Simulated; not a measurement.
# CH₆BrSi₂ radical: one molecule under many settings

Aim: run CH₆BrSi₂ radical under a spread of inputs, and see what each costs and gives.

The runs use an electronic-structure code, Gaussian basis; the settings change from run to run.

## Step 1: The geometry

The geometry comes from an earlier relaxation with PBE0-D4 in a triple-zeta def2 set; it is a stationary point, not always the lowest conformer.

SMILES `C[Si]([SiH3])Br`, 10 atoms, charge 0, spin multiplicity 2.

Atoms are counted from 1 here; the program's logs count them from 0.

Bond lengths: C1–Si2 1.874 Å, C1–H5 1.093 Å, C1–H6 1.094 Å, C1–H7 1.092 Å, Si2–Si3 2.337 Å, Si2–Br4 2.240 Å, Si3–H8 1.485 Å, Si3–H9 1.490 Å, Si3–H10 1.489 Å. Angles: Si2–C1–H5 109.8°, Si2–C1–H6 110.4°, Si2–C1–H7 110.7°, H5–C1–H6 108.7°, H5–C1–H7 108.7°, H6–C1–H7 108.5°, C1–Si2–Si3 115.1°, C1–Si2–Br4 108.4°, Si3–Si2–Br4 108.0°, Si2–Si3–H8 108.8°, Si2–Si3–H9 111.9°, Si2–Si3–H10 108.7°, H8–Si3–H9 109.3°, H8–Si3–H10 109.3°, H9–Si3–H10 108.7°.

## Step 2: HSE06/aug-pcseg-2

Options: multiplicity 4, coordinates scaled by 1.25, D3(BJ) dispersion.

Input file in.yaml:

```yaml
crystal:
  periodic: [false, false, false]
  atoms:
    - {symbol: C, position_ang: [-0.877548, 1.761191, -1.026303]}
    - {symbol: Si, position_ang: [-0.498731, -0.547711, -0.926924]}
    - {symbol: Si, position_ang: [1.482675, -1.397054, 1.045280]}
    - {symbol: Br, position_ang: [-2.919706, -1.816528, -0.321367]}
    - {symbol: H, position_ang: [0.289735, 2.410265, -1.314516]}
    - {symbol: H, position_ang: [-1.349997, 2.219290, 0.171888]}
    - {symbol: H, position_ang: [-1.792916, 2.058006, -1.993859]}
    - {symbol: H, position_ang: [1.634249, -3.246010, 0.985125]}
    - {symbol: H, position_ang: [1.013689, -0.874962, 2.770523]}
    - {symbol: H, position_ang: [3.122551, -0.630488, 0.613653]}
basis:
  gaussian: {orbitals: aug-pcseg-2}
magnetization: {spin_polarized: true, initial_magnetization: 3}
hamiltonian: {xc: {name: HSE06}, dispersion: d3bj}
```

Run with:

```sh
$ dft run in.yaml --threads 2 --pin off --events-out ev --progress --plain --max-ram 22528MiB --backend cuda --devices 0, --max-vram 18GiB
```

The program printed:

```text
Functional definition: HSE06
  name "HSE06"
  cite "Heyd, Scuseria & Ernzerhof, J. Chem. Phys. 118, 8207 (2003) doi:10.1063/1.1564060"
  cite "Krukau, Vydrov, Izmaylov & Scuseria, J. Chem. Phys. 125, 224106 (2006) doi:10.1063/1.2404663"
  cite "Heyd & Scuseria, J. Chem. Phys. 120, 7274 (2004) doi:10.1063/1.1668634"
  cite "Ernzerhof & Perdew, J. Chem. Phys. 109, 3313 (1998) doi:10.1063/1.476928"
  cite "Perdew, Burke & Ernzerhof, Phys. Rev. Lett. 77, 3865 (1996) doi:10.1103/PhysRevLett.77.3865"
  parent pbe
  parameter a = 0.25
  parameter omega = 0.11/bohr
  # The whole range is PBE's own exchange, as in plane waves. The composition of these papers is wPBEh.
  exchange = pbe_x - a*pbe_x_sr(omega) + a*exact_x_sr(omega)
  correlation = pbe_c
1726 factors; their error is unknown
198 factors; integrals over basis functions are off by at most 7.9e-6 eV
mean field evaluation 1: about -86904.5330 eV, gradient 3.4e1 eV
mean field evaluation 2: about -86874.7304 eV, gradient 6.4e1 eV
mean field evaluation 4: about -86910.7637 eV, gradient 1.2e1 eV
mean field evaluation 8: about -86911.8669 eV, gradient 1.0e0 eV
mean field evaluation 16: about -86912.3318 eV, gradient 1.7e-1 eV
mean field evaluation 32: about -86912.3321 eV, gradient 3.9e-5 eV
mean field evaluation 64: about -86912.2678 eV, gradient 1.7e0 eV
mean field -86912.33212632 eV, -3193.9692943476 hartree, gradient 2.0e-5 eV, S^2 3.766162; 10 other end points of the search recorded, 0 dependent functions left out
reference -86912.33223635 eV, -3193.9692983912 hartree; 39, 36 occupied and 304, 307 virtual orbitals, 1726 factors
Total energy: -86912.55585640 eV, -3193.9775162765 hartree
```

It took 8 s on 1 × H100 (card shared with other runs) with 2 threads of AMD EPYC 7R13, shared host; peak host memory 0.99 GiB.

⟨S²⟩ 3.766.

## Step 3: r2SCAN0/def2-mTZVPP

This run has charge -1, multiplicity 1, a grid of angular degree 23, D4 dispersion, high accuracy.

Input file in.yaml:

```yaml
crystal:
  periodic: [false, false, false]
  atoms:
    - {symbol: C, position_ang: [-0.702038, 1.408953, -0.821042]}
    - {symbol: Si, position_ang: [-0.398985, -0.438169, -0.741539]}
    - {symbol: Si, position_ang: [1.186140, -1.117643, 0.836224]}
    - {symbol: Br, position_ang: [-2.335765, -1.453222, -0.257093]}
    - {symbol: H, position_ang: [0.231788, 1.928212, -1.051613]}
    - {symbol: H, position_ang: [-1.079998, 1.775432, 0.137510]}
    - {symbol: H, position_ang: [-1.434333, 1.646405, -1.595087]}
    - {symbol: H, position_ang: [1.307399, -2.596808, 0.788100]}
    - {symbol: H, position_ang: [0.810951, -0.699970, 2.216418]}
    - {symbol: H, position_ang: [2.498041, -0.504391, 0.490923]}
basis:
  gaussian: {orbitals: def2-mTZVPP, final_grid: {core_spheres: 8, valence_spheres: 7, degree: 23}}
total_charge: -1
hamiltonian: {xc: {name: r2SCAN0}, dispersion: d4}
accuracy: high
output: {forces: true}
```

Run with:

```sh
$ dft run in.yaml --threads 2 --pin off --events-out ev --progress --plain --max-ram 22528MiB --backend cpu
```

The program printed:

```text
Functional definition: r2SCAN0
  name "r2SCAN0"
  cite "Bursch, Neugebauer, Ehlert & Grimme, J. Chem. Phys. 156, 134105 (2022) doi:10.1063/5.0086040"
  cite "Furness, Kaplan, Ning, Perdew & Sun, J. Phys. Chem. Lett. 11, 8208 (2020) doi:10.1021/acs.jpclett.0c02405"
  cite "Furness, Kaplan, Ning, Perdew & Sun, J. Phys. Chem. Lett. 11, 9248 (2020) doi:10.1021/acs.jpclett.0c03077"
  parent r2scan
  parameter a = 0.25
  parameter k0 = 0.174
  parameter k1 = 0.065
  parameter a1 = 4.9479
  exchange = (1 - a)*r2scan_x(k0 = k0, k1 = k1, a1 = a1) + a*exact_x
  correlation = r2scan_c
2807 factors; integrals over basis functions are off by at most 2.7e-8 eV
mean field evaluation 1: about -86933.1275 eV, gradient 3.1e1 eV
mean field evaluation 2: about -86932.5261 eV, gradient 3.3e1 eV
mean field evaluation 4: about -86935.3112 eV, gradient 1.0e0 eV
mean field evaluation 8: about -86935.4972 eV, gradient 1.9e-1 eV
mean field evaluation 16: about -86935.4974 eV, gradient 4.6e-5 eV
mean field -86935.49736194 eV, -3194.8206010547 hartree, gradient 3.1e-8 eV, S^2 0.000000; 0 other end points of the search recorded, 0 dependent functions left out
the calculation of the forces begins
reference -86935.49736265 eV, -3194.8206010807 hartree; 38, 38 occupied and 101, 101 virtual orbitals, 2807 factors
Total energy: -86935.58515645 eV, -3194.8238274437 hartree
Atom 0 at    -0.702038     1.408953    -0.821042 Å, force    -0.452871     0.677762     1.108127 eV/Å
Atom 1 at    -0.398985    -0.438169    -0.741539 Å, force     2.292315    -0.966275    -2.590908 eV/Å
Atom 2 at     1.186140    -1.117643     0.836224 Å, force    -1.229716     0.811750    -0.029519 eV/Å
Atom 3 at    -2.335765    -1.453222    -0.257093 Å, force    -1.407800    -0.405257     0.817485 eV/Å
Atom 4 at     0.231788     1.928212    -1.051613 Å, force    -0.063223    -0.118781     0.013966 eV/Å
Atom 5 at    -1.079998     1.775432     0.137510 Å, force    -0.033408     0.441799    -0.148063 eV/Å
Atom 6 at    -1.434333     1.646405    -1.595087 Å, force     0.112965    -0.096407     0.045567 eV/Å
Atom 7 at     1.307399    -2.596808     0.788100 Å, force     0.102966    -0.000252     0.115985 eV/Å
Atom 8 at     0.810951    -0.699970     2.216418 Å, force     0.581182    -0.276709     0.547292 eV/Å
Atom 9 at     2.498041    -0.504391     0.490923 Å, force     0.097590    -0.067630     0.120067 eV/Å
Dipole moment:    -0.418178     0.150902     0.283585 e Å
```

Run time: 7.5 s. Hardware: 2 threads of AMD EPYC 7R13, shared host; peak memory 0.7 GiB.

Largest force 3.592 eV/Å.

## Step 4: PBE0/6-31G*

This run has D3(BJ) with three-body dispersion.

Edit in.yaml of step 3 so:

```diff
@@ -14,6 +14,5 @@
 basis:
-  gaussian: {orbitals: def2-mTZVPP, final_grid: {core_spheres: 8, valence_spheres: 7, degree: 23}}
-total_charge: -1
-hamiltonian: {xc: {name: r2SCAN0}, dispersion: d4}
-accuracy: high
+  gaussian: {orbitals: "6-31G*"}
+magnetization: {spin_polarized: true, initial_magnetization: 1}
+hamiltonian: {xc: {name: PBE0}, dispersion: d3bjatm}
 output: {forces: true}
```

The command is unchanged.

The program printed:

```text
Functional definition: PBE0
  name "PBE0"
  cite "Adamo & Barone, J. Chem. Phys. 110, 6158 (1999) doi:10.1063/1.478522"
  cite "Perdew, Burke & Ernzerhof, Phys. Rev. Lett. 77, 3865 (1996) doi:10.1103/PhysRevLett.77.3865"
  parent pbe
  parameter a = 0.25
  parameter kappa = 0.804
  parameter beta = 0.06672455060314922
  exchange = (1 - a)*pbe_x(kappa = kappa, mu = beta*pi^2/3) + a*exact_x
  correlation = pbe_c(beta = beta)
995 factors; integrals over basis functions are off by at most 1.2e-3 eV
mean field evaluation 1: about -86908.0366 eV, gradient 2.6e1 eV
mean field evaluation 2: about -86906.8944 eV, gradient 2.9e1 eV
mean field evaluation 4: about -86911.3820 eV, gradient 1.0e0 eV
mean field evaluation 8: about -86911.5126 eV, gradient 3.8e-2 eV
mean field evaluation 16: about -86911.5126 eV, gradient 4.8e-5 eV
mean field -86911.51257353 eV, -3193.9391763382 hartree, gradient 4.8e-5 eV, S^2 0.752543; 0 other end points of the search recorded, 0 dependent functions left out
the calculation of the forces begins
reference -86911.51260129 eV, -3193.9391773582 hartree; 38, 37 occupied and 62, 63 virtual orbitals, 995 factors
Total energy: -86911.76401057 eV, -3193.9484164788 hartree
Atom 0 at    -0.702038     1.408953    -0.821042 Å, force    -0.015506     0.074771     0.012594 eV/Å
Atom 1 at    -0.398985    -0.438169    -0.741539 Å, force     0.151060    -0.176969    -0.029548 eV/Å
Atom 2 at     1.186140    -1.117643     0.836224 Å, force    -0.037542     0.030829    -0.041147 eV/Å
Atom 3 at    -2.335765    -1.453222    -0.257093 Å, force    -0.138978    -0.062680     0.022671 eV/Å
Atom 4 at     0.231788     1.928212    -1.051613 Å, force     0.064796     0.062209    -0.021244 eV/Å
Atom 5 at    -1.079998     1.775432     0.137510 Å, force    -0.029937     0.053979     0.067309 eV/Å
Atom 6 at    -1.434333     1.646405    -1.595087 Å, force    -0.055235     0.043749    -0.060618 eV/Å
Atom 7 at     1.307399    -2.596808     0.788100 Å, force     0.013801    -0.052776     0.008351 eV/Å
Atom 8 at     0.810951    -0.699970     2.216418 Å, force    -0.004770     0.008761     0.046558 eV/Å
Atom 9 at     2.498041    -0.504391     0.490923 Å, force     0.052311     0.018127    -0.004926 eV/Å
Dipole moment:     0.269838     0.362935    -0.036297 e Å
```

Wall time 4.2 s (2 threads of AMD EPYC 7R13, shared host).

Largest force 0.235 eV/Å, dipole 2.18 D, ⟨S²⟩ 0.753.

## Step 5: PBE-QIDH/ANO-RCC-VTZP

This run has density fitting with cc-pVTZ-jkfit.

Edit in.yaml of step 4 so:

```diff
@@ -14,5 +14,5 @@
 basis:
-  gaussian: {orbitals: "6-31G*"}
+  gaussian: {orbitals: ANO-RCC-VTZP, fitting: {mean_field: cc-pVTZ-jkfit}}
 magnetization: {spin_polarized: true, initial_magnetization: 1}
-hamiltonian: {xc: {name: PBE0}, dispersion: d3bjatm}
+hamiltonian: {xc: {name: PBE-QIDH}}
 output: {forces: true}
```

Launched as before.

The program printed:

```text
Functional definition: PBE-QIDH
  name "PBE-QIDH"
  cite "Brémond, Sancho-García, Pérez-Jiménez & Adamo, J. Chem. Phys. 141, 031101 (2014) doi:10.1063/1.4890314"
  cite "Perdew, Burke & Ernzerhof, Phys. Rev. Lett. 77, 3865 (1996) doi:10.1103/PhysRevLett.77.3865"
  parameter a = 3^(-1/3)
  parameter c = 1/3
  exchange = (1 - a)*pbe_x + a*exact_x
  correlation = (1 - c)*pbe_c + c*(mp2_os + mp2_ss)
708 factors; integrals over basis functions are off by at most 4.5e-1 eV
mean field evaluation 1: about -87804.9200 eV, gradient 2.3e1 eV
mean field evaluation 2: about -87804.9197 eV, gradient 2.3e1 eV
mean field evaluation 4: about -87807.8610 eV, gradient 1.8e0 eV
mean field evaluation 8: about -87807.9140 eV, gradient 9.4e-2 eV
mean field evaluation 16: about -87807.9142 eV, gradient 1.1e-4 eV
mean field -87807.91419917 eV, -3226.8813284775 hartree, gradient 4.9e-6 eV, S^2 0.756525; 0 other end points of the search recorded, 0 dependent functions left out
20 core orbitals not correlated: weight in the atoms' cores, before any rotation towards them, 1.000 or more for the frozen orbitals, at most 0.000 for the correlated occupied ones
reference -87807.91421842 eV, -3226.8813291851 hartree; 18, 17 occupied and 187, 188 virtual orbitals, 708 factors
second order -19.32441444 eV of doubles, -0.00000000 eV of singles
the calculation of the forces begins
Total energy: -87814.35568990 eV, -3227.1180488958 hartree
Relativity: scalar
Atom 0 at    -0.702038     1.408953    -0.821042 Å, force    -0.028927     0.098558    -0.005398 eV/Å
Atom 1 at    -0.398985    -0.438169    -0.741539 Å, force    -0.162994    -0.012274     0.063159 eV/Å
Atom 2 at     1.186140    -1.117643     0.836224 Å, force     0.098516    -0.046756     0.096691 eV/Å
Atom 3 at    -2.335765    -1.453222    -0.257093 Å, force     0.183035     0.104849    -0.042210 eV/Å
Atom 4 at     0.231788     1.928212    -1.051613 Å, force    -0.154481    -0.084318     0.036766 eV/Å
Atom 5 at    -1.079998     1.775432     0.137510 Å, force     0.062470    -0.065356    -0.159208 eV/Å
Atom 6 at    -1.434333     1.646405    -1.595087 Å, force     0.123380    -0.042603     0.129573 eV/Å
Atom 7 at     1.307399    -2.596808     0.788100 Å, force    -0.016125     0.147816     0.001018 eV/Å
Atom 8 at     0.810951    -0.699970     2.216418 Å, force     0.029682    -0.040633    -0.150633 eV/Å
Atom 9 at     2.498041    -0.504391     0.490923 Å, force    -0.134556    -0.059284     0.030241 eV/Å
Dipole moment:     0.225642     0.318710    -0.039756 e Å
```

Run time: 39 s. Hardware: 2 threads of AMD EPYC 7R13, shared host; peak memory 1.1 GiB.

Largest force 0.215 eV/Å, dipole 1.89 D, ⟨S²⟩ 0.757.

## Step 6: CCSD(T)/pcseg-2

Set apart from the defaults: relativity set to scalar.

Edit in.yaml of step 5 so:

```diff
@@ -14,5 +14,5 @@
 basis:
-  gaussian: {orbitals: ANO-RCC-VTZP, fitting: {mean_field: cc-pVTZ-jkfit}}
+  gaussian: {orbitals: pcseg-2}
 magnetization: {spin_polarized: true, initial_magnetization: 1}
-hamiltonian: {xc: {name: PBE-QIDH}}
-output: {forces: true}
+hamiltonian: {xc: {name: HF}, pseudopotentials: {relativity: scalar}}
+correlation: {method: ccsd_t}
```

Run with:

```sh
$ dft run in.yaml --threads 2 --pin off --events-out ev --progress --plain --max-ram 22528MiB --backend cuda --devices 0, --max-vram 18GiB
```

The program printed:

```text
Functional definition: HF
  name "HF"
  cite "Fock, Z. Phys. 61, 126 (1930) doi:10.1007/BF01340294"
  parent pbe
  exchange = exact_x
  correlation = 0
1345 factors; integrals over basis functions are off by at most 8.4e-4 eV
mean field evaluation 1: about -87554.2474 eV, gradient 2.0e1 eV
mean field evaluation 2: about -87554.2669 eV, gradient 2.0e1 eV
mean field evaluation 4: about -87557.2285 eV, gradient 2.6e0 eV
mean field evaluation 8: about -87557.3341 eV, gradient 2.6e-3 eV
mean field evaluation 16: about -87557.2057 eV, gradient 2.6e0 eV
mean field -87557.33411826 eV, -3217.6726803535 hartree, gradient 1.9e-6 eV, S^2 0.757667; 0 other end points of the search recorded, 0 dependent functions left out
20 core orbitals not correlated: weight in the atoms' cores, before any rotation towards them, 1.000 or more for the frozen orbitals, at most 0.000 for the correlated occupied ones
reference -87557.33411826 eV, -3217.6726803535 hartree; 18, 17 occupied and 187, 188 virtual orbitals, 1345 factors
second order -16.81920420 eV of doubles, -0.00000000 eV of singles
cycle   1  -17.75957098 eV  change   -9.4e-1 eV  update   9.1e-2
cycle   2  -18.25810155 eV  change   -5.0e-1 eV  update   2.8e-2
cycle   3  -18.32462950 eV  change   -6.7e-2 eV  update   1.3e-2
cycle   4  -18.31742164 eV  change    7.2e-3 eV  update   4.5e-3
cycle   5  -18.31722976 eV  change    1.9e-4 eV  update   2.2e-3
cycle   6  -18.31702510 eV  change    2.0e-4 eV  update   8.9e-4
cycle   7  -18.31711413 eV  change   -8.9e-5 eV  update   3.6e-4
cycle   8  -18.31732512 eV  change   -2.1e-4 eV  update   1.4e-4
cycle   9  -18.31731796 eV  change    7.2e-6 eV  update   5.9e-5
cycle  10  -18.31728892 eV  change    2.9e-5 eV  update   2.8e-5
perturbative correction -0.68341494 eV, -0.0251150360 hartree
Total energy: -87576.33482212 eV, -3218.3709433413 hartree
Relativity: scalar
```

It took 6 s on 1 × H100 (card shared with other runs) with 2 threads of AMD EPYC 7R13, shared host; peak host memory 0.85 GiB.

⟨S²⟩ 0.758, T1 0.011.

## Step 7: CCSD/x2c-TZVPPall

Options: charge +1, multiplicity 1, high accuracy.

Edit in.yaml of step 6 so:

```diff
@@ -14,5 +14,6 @@
 basis:
-  gaussian: {orbitals: pcseg-2}
-magnetization: {spin_polarized: true, initial_magnetization: 1}
-hamiltonian: {xc: {name: HF}, pseudopotentials: {relativity: scalar}}
-correlation: {method: ccsd_t}
+  gaussian: {orbitals: x2c-TZVPPall}
+total_charge: 1
+hamiltonian: {xc: {name: HF}}
+correlation: {method: ccsd}
+accuracy: high
```

Same command.

The program printed:

```text
Functional definition: HF
  name "HF"
  cite "Fock, Z. Phys. 61, 126 (1930) doi:10.1007/BF01340294"
  parent pbe
  exchange = exact_x
  correlation = 0
4174 factors; integrals over basis functions are off by at most 1.8e-8 eV
mean field evaluation 1: about -87743.8957 eV, gradient 3.6e1 eV
mean field evaluation 2: about -87744.1590 eV, gradient 3.6e1 eV
mean field evaluation 4: about -87747.8991 eV, gradient 3.4e0 eV
mean field evaluation 8: about -87747.9678 eV, gradient 2.8e-1 eV
mean field evaluation 16: about -87747.9684 eV, gradient 1.7e-8 eV
mean field -87747.96837829 eV, -3224.6783601930 hartree, gradient 4.6e-8 eV, S^2 0.000000; 0 other end points of the search recorded, 0 dependent functions left out
20 core orbitals not correlated: weight in the atoms' cores, before any rotation towards them, 1.000 or more for the frozen orbitals, at most 0.000 for the correlated occupied ones
reference -87747.96837829 eV, -3224.6783601930 hartree; 17, 17 occupied and 210, 210 virtual orbitals, 4174 factors
second order -18.45752997 eV of doubles, -0.00000000 eV of singles
cycle   1  -19.17524042 eV  change   -7.2e-1 eV  update   1.1e-1
cycle   2  -19.70558493 eV  change   -5.3e-1 eV  update   3.4e-2
cycle   3  -19.82469904 eV  change   -1.2e-1 eV  update   2.3e-2
cycle   4  -19.80763796 eV  change    1.7e-2 eV  update   8.0e-3
cycle   5  -19.80462600 eV  change    3.0e-3 eV  update   4.7e-3
cycle   6  -19.80639183 eV  change   -1.8e-3 eV  update   2.0e-3
cycle   7  -19.80580169 eV  change    5.9e-4 eV  update   8.2e-4
cycle   8  -19.80613290 eV  change   -3.3e-4 eV  update   2.7e-4
cycle   9  -19.80626822 eV  change   -1.4e-4 eV  update   1.1e-4
cycle  10  -19.80617168 eV  change    9.7e-5 eV  update   5.5e-5
cycle  11  -19.80620698 eV  change   -3.5e-5 eV  update   3.1e-5
cycle  12  -19.80622074 eV  change   -1.4e-5 eV  update   1.4e-5
cycle  13  -19.80622427 eV  change   -3.5e-6 eV  update   8.0e-6
cycle  14  -19.80622576 eV  change   -1.5e-6 eV  update   3.8e-6
cycle  15  -19.80622108 eV  change    4.7e-6 eV  update   1.9e-6
cycle  16  -19.80622043 eV  change    6.5e-7 eV  update   8.0e-7
cycle  17  -19.80622090 eV  change   -4.7e-7 eV  update   3.2e-7
cycle  18  -19.80622101 eV  change   -1.1e-7 eV  update   1.4e-7
cycle  19  -19.80623481 eV  change   -1.4e-5 eV  update   6.5e-7
cycle  20  -19.80623670 eV  change   -1.9e-6 eV  update   2.1e-7
cycle  21  -19.80623726 eV  change   -5.5e-7 eV  update   7.0e-8
cycle  22  -19.80623737 eV  change   -1.1e-7 eV  update   2.3e-8
cycle  23  -19.80623734 eV  change    3.0e-8 eV  update   9.2e-9
cycle  24  -19.80623733 eV  change    4.7e-9 eV  update   4.1e-9
cycle  25  -19.80623734 eV  change   -3.0e-9 eV  update   1.8e-9
Total energy: -87767.77461563 eV, -3225.4062259900 hartree
Relativity: scalar
```

It took 11 s on 1 × H100 (card shared with other runs) with 2 threads of AMD EPYC 7R13, shared host; peak host memory 1.1 GiB.

T1 0.015.

[end of part 1 of 2]
